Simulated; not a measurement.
# GeNH4 (quartet): correlated methods under varied settings

What do other methods and options give for GeNH4 (quartet) at this geometry, and how long do they take?

Program: an electronic-structure code, Gaussian basis. Level of theory: the settings change from run to run. These are calculated values, not measurements.

21 further runs of the same task are left out: 1 for a known fault of the program, 6 that didn't finish, 14 set aside as unsound or not needed. Runs told in other sessions of the task aren't counted.

## 1. The system

The geometry is a PBE0/def2-TZVP stationary point (not a proven minimum) of the parent state, kept for this charge and spin. No spin-orbit coupling is included. The filled d shell of Ge may be among the frozen orbitals whatever the setting's name suggests.

6 atoms, charge 0, spin multiplicity 4.

Atoms are counted from 1 here; the program's logs count them from 0.

Bond lengths: Ge1–N2 1.842 Å, Ge1–H3 1.551 Å, Ge1–H4 1.551 Å, N2–H5 1.010 Å, N2–H6 1.010 Å. Angles: N2–Ge1–H3 105.6°, N2–Ge1–H4 105.6°, H3–Ge1–H4 110.5°, Ge1–N2–H5 115.9°, Ge1–N2–H6 115.9°, H5–N2–H6 109.4°.

As a file:

```
Ge    0.0414    0.0000    0.3235
N    -0.1430    0.0000   -1.5093
H    -0.6922    1.2740    0.8177
H    -0.6922   -1.2740    0.8177
H     0.1932    0.8244   -1.9868
H     0.1932   -0.8244   -1.9868
```

## 2. BCCD(T)/6-31G

The input, in.yaml:

```yaml
crystal:
  periodic: [false, false, false]
  atoms:
    - {symbol: Ge, position_ang: [0.041422, 0.000000, 0.323463]}
    - {symbol: N, position_ang: [-0.143010, 0.000000, -1.509253]}
    - {symbol: H, position_ang: [-0.692154, 1.274008, 0.817677]}
    - {symbol: H, position_ang: [-0.692154, -1.274008, 0.817677]}
    - {symbol: H, position_ang: [0.193213, 0.824355, -1.986759]}
    - {symbol: H, position_ang: [0.193213, -0.824355, -1.986759]}
basis:
  gaussian: {orbitals: 6-31G}
magnetization: {spin_polarized: true, initial_magnetization: 3}
hamiltonian: {xc: {name: B3LYP}}
correlation: {method: bccd_t, electrons: outside_noble_gas}
```

Run with:

```bash
$ dft run in.yaml --threads 1 --pin off --events-out ev --progress --plain --max-ram 2393MiB
```

Output (excerpt; [...] marks lines left out):

```text
Functional definition: B3LYP
  name "B3LYP"
  cite "Stephens, Devlin, Chabalowski & Frisch, J. Phys. Chem. 98, 11623 (1994) doi:10.1021/j100096a001"
  cite "Becke, Phys. Rev. A 38, 3098 (1988) doi:10.1103/PhysRevA.38.3098"
  cite "Lee, Yang & Parr, Phys. Rev. B 37, 785 (1988) doi:10.1103/PhysRevB.37.785"
  cite "Vosko, Wilk & Nusair, Can. J. Phys. 58, 1200 (1980) doi:10.1139/p80-159"
[...]
511 factors; integrals over basis functions are off by at most 4.1e-4 eV
[...]
mean field -58057.37585014 eV, -2133.5692097898 hartree, gradient 3.3e-6 eV, S^2 3.752050; 3 other end points of the search recorded, 0 dependent functions left out
15 core orbitals not correlated: weight in the atoms' cores, before any rotation towards them, 0.989 or more for the frozen orbitals, at most 0.007 for the correlated occupied ones
reference -58001.70938216 eV, -2131.5235048236 hartree; 8, 5 occupied and 23, 26 virtual orbitals, 511 factors
second order -3.80547845 eV of doubles, -0.23183681 eV of singles
cycle   1  -4.46876471 eV  change   -4.4e-1 eV  update   5.7e-2
[...]
cycle  12  -4.71267071 eV  change   -1.8e-6 eV  update   9.9e-6
perturbative correction -0.07506528 eV, -0.0027585982 hartree
Total energy: -58006.49711815 eV, -2131.6994508761 hartree
```

It took 11 s on 1 thread of Arm Neoverse N1, shared host.

From the report: ⟨S²⟩ of the determinant 3.752 (pure quartet: 3.75); correlation -4.7877 eV; largest double amplitude 0.04.

## 3. BCCD on UHF/cc-pVDZ

in.yaml: that of step 2 with these lines changed.

```diff
@@ -10,5 +10,5 @@
 basis:
-  gaussian: {orbitals: 6-31G}
+  gaussian: {orbitals: cc-pVDZ}
 magnetization: {spin_polarized: true, initial_magnetization: 3}
-hamiltonian: {xc: {name: B3LYP}}
-correlation: {method: bccd_t, electrons: outside_noble_gas}
+correlation: {method: bccd, electrons: outside_noble_gas}
+output: {forces: true}
```

The command is unchanged.

Output (excerpt; [...] marks lines left out):

```text
Functional definition: HF
  name "HF"
  cite "Fock, Z. Phys. 61, 126 (1930) doi:10.1007/BF01340294"
  parent pbe
[...]
637 factors; integrals over basis functions are off by at most 8.7e-4 eV
[...]
mean field -58011.23918479 eV, -2131.8737186108 hartree, gradient 2.3e-6 eV, S^2 3.763201; 8 other end points of the search recorded, 0 dependent functions left out
determinant -58011.23918479 eV, -2131.8737186108 hartree, with singles and doubles -58018.45362112 eV, -2132.1388442558 hartree
determinant -58009.59808366 eV, -2131.8134092568 hartree, with singles and doubles -58016.56755108 eV, -2132.0695324602 hartree
determinant -58008.81702870 eV, -2131.7847060163 hartree, with singles and doubles -58015.99123605 eV, -2132.0483532736 hartree
determinant -58008.73158452 eV, -2131.7815660005 hartree, with singles and doubles -58015.93905544 eV, -2132.0464356715 hartree
[...]
reference -58011.23918479 eV, -2131.8737186108 hartree; 8, 5 occupied and 38, 41 virtual orbitals, 637 factors
second order -6.24004045 eV of doubles, -0.00000000 eV of singles
cycle   1  -7.20932954 eV  change    5.1e-3 eV  update   3.5e-3
[...]
cycle  13  -7.20892470 eV  change   -8.6e-9 eV  update   6.2e-7
[...]
Total energy: -58018.44810949 eV, -2132.1386417072 hartree
Atom 0 at     0.041422     0.000000     0.323463 Å, force    -0.101304     0.000000     6.357406 eV/Å
Atom 1 at    -0.143010     0.000000    -1.509253 Å, force    -0.363011     0.000000    -2.981068 eV/Å
Atom 2 at    -0.692154     1.274008     0.817677 Å, force     0.154800    -0.003692    -0.239208 eV/Å
Atom 3 at    -0.692154    -1.274008     0.817677 Å, force     0.154800     0.003692    -0.239208 eV/Å
Atom 4 at     0.193213     0.824355    -1.986759 Å, force     0.077357     2.035681    -1.448961 eV/Å
Atom 5 at     0.193213    -0.824355    -1.986759 Å, force     0.077357    -2.035681    -1.448961 eV/Å
Dipole moment:    -0.004673     0.000000    -0.493356 e Å
```

Run time: 31 s. Hardware: 1 thread of Arm Neoverse N1, shared host.

From the report: ⟨S²⟩ of the determinant 3.763 (pure quartet: 3.75); correlation -7.2089 eV; largest double amplitude 0.04.

## 4. CCSD(T) on UHF/def2-mTZVP

in.yaml: that of step 3 with these lines changed.

```diff
@@ -10,5 +10,6 @@
 basis:
-  gaussian: {orbitals: cc-pVDZ}
+  gaussian: {orbitals: def2-mTZVP}
 magnetization: {spin_polarized: true, initial_magnetization: 3}
-correlation: {method: bccd, electrons: outside_noble_gas}
-output: {forces: true}
+correlation: {method: ccsd_t, electrons: outside_noble_gas}
+accuracy: high
+scf: {lower_state_search: full}
```

Same command.

Output (excerpt; [...] marks lines left out):

```text
Functional definition: HF
  name "HF"
  cite "Fock, Z. Phys. 61, 126 (1930) doi:10.1007/BF01340294"
  parent pbe
[...]
1278 factors; integrals over basis functions are off by at most 4.5e-9 eV
[...]
mean field -58012.64435429 eV, -2131.9253576376 hartree, gradient 4.3e-8 eV, S^2 3.761412; 17 other end points of the search recorded, 0 dependent functions left out
determinant -58012.64435429 eV, -2131.9253576376 hartree, with singles and doubles -58019.45449607 eV, -2132.1756257317 hartree
determinant -58010.82634421 eV, -2131.8585469995 hartree, with singles and doubles -58017.37375296 eV, -2132.0991598330 hartree
determinant -58010.31736179 eV, -2131.8398422406 hartree, with singles and doubles -58017.09432048 eV, -2132.0888908788 hartree
determinant -58010.30427398 eV, -2131.8393612722 hartree, with singles and doubles -58017.11092612 eV, -2132.0895011248 hartree
determinant -58010.10401642 eV, -2131.8320019428 hartree, with singles and doubles -58016.87517442 eV, -2132.0808374094 hartree
determinant -58009.99030132 eV, -2131.8278229897 hartree, with singles and doubles -58017.58761044 eV, -2132.1070189502 hartree
15 core orbitals not correlated: weight in the atoms' cores, before any rotation towards them, 0.994 or more for the frozen orbitals, at most 0.005 for the correlated occupied ones
reference -58012.64435429 eV, -2131.9253576376 hartree; 8, 5 occupied and 44, 47 virtual orbitals, 1278 factors
second order -5.91625454 eV of doubles, -0.00000000 eV of singles
cycle   1  -6.81022997 eV  change   -8.8e-5 eV  update   9.0e-4
[...]
cycle  21  -6.81054641 eV  change   6.5e-10 eV  update   1.4e-9
perturbative correction -0.18319930 eV, -0.0067324502 hartree
Total energy: -58019.63810001 eV, -2132.1823730522 hartree
```

Wall time 62 s (1 thread of Arm Neoverse N1, shared host); peak memory 0.29 GiB.

From the report: ⟨S²⟩ of the determinant 3.761 (pure quartet: 3.75); correlation -6.9937 eV; T1 0.014; largest double amplitude 0.03.

## 5. All runs side by side

Where basis and cores are those of an earlier UCCSDT(Q)/cc-pVDZ run (-58018.6629 eV), and the records show the same count of frozen orbitals and kind of state, the miss against it is given; a blank cell means that this couldn't be shown.

```tsv
level	correlated	functions	energy (eV)	from UCCSDT(Q) (meV)	time
BCCD(T)/6-31G (on B3LYP orbitals)	outside noble gas	46	-58006.4971		11 s
BCCD on UHF/cc-pVDZ	outside noble gas	61	-58018.4481	214.8	31 s
CCSD(T) on UHF/def2-mTZVP	outside noble gas	67	-58019.6381		62 s
```

## 6. Summary of results

| quantity | value |
| --- | --- |
| runs | 3 |
| quickest | BCCD(T)/6-31G (on B3LYP orbitals), 11 s |
| slowest | CCSD(T) on UHF/def2-mTZVP, 62 s |

Total energies in different bases, with other cores or another treatment of relativity can't be set against each other. «valence» and «outside noble gas» are the program's key words; the logs give how many orbitals each freezes, and for Ga to Kr the 3d shell needn't follow the word's plain sense. CCSD(T) on UHF/def2-mTZVP took 6 times as long as BCCD(T)/6-31G (on B3LYP orbitals); the jobs differ in more than the method.
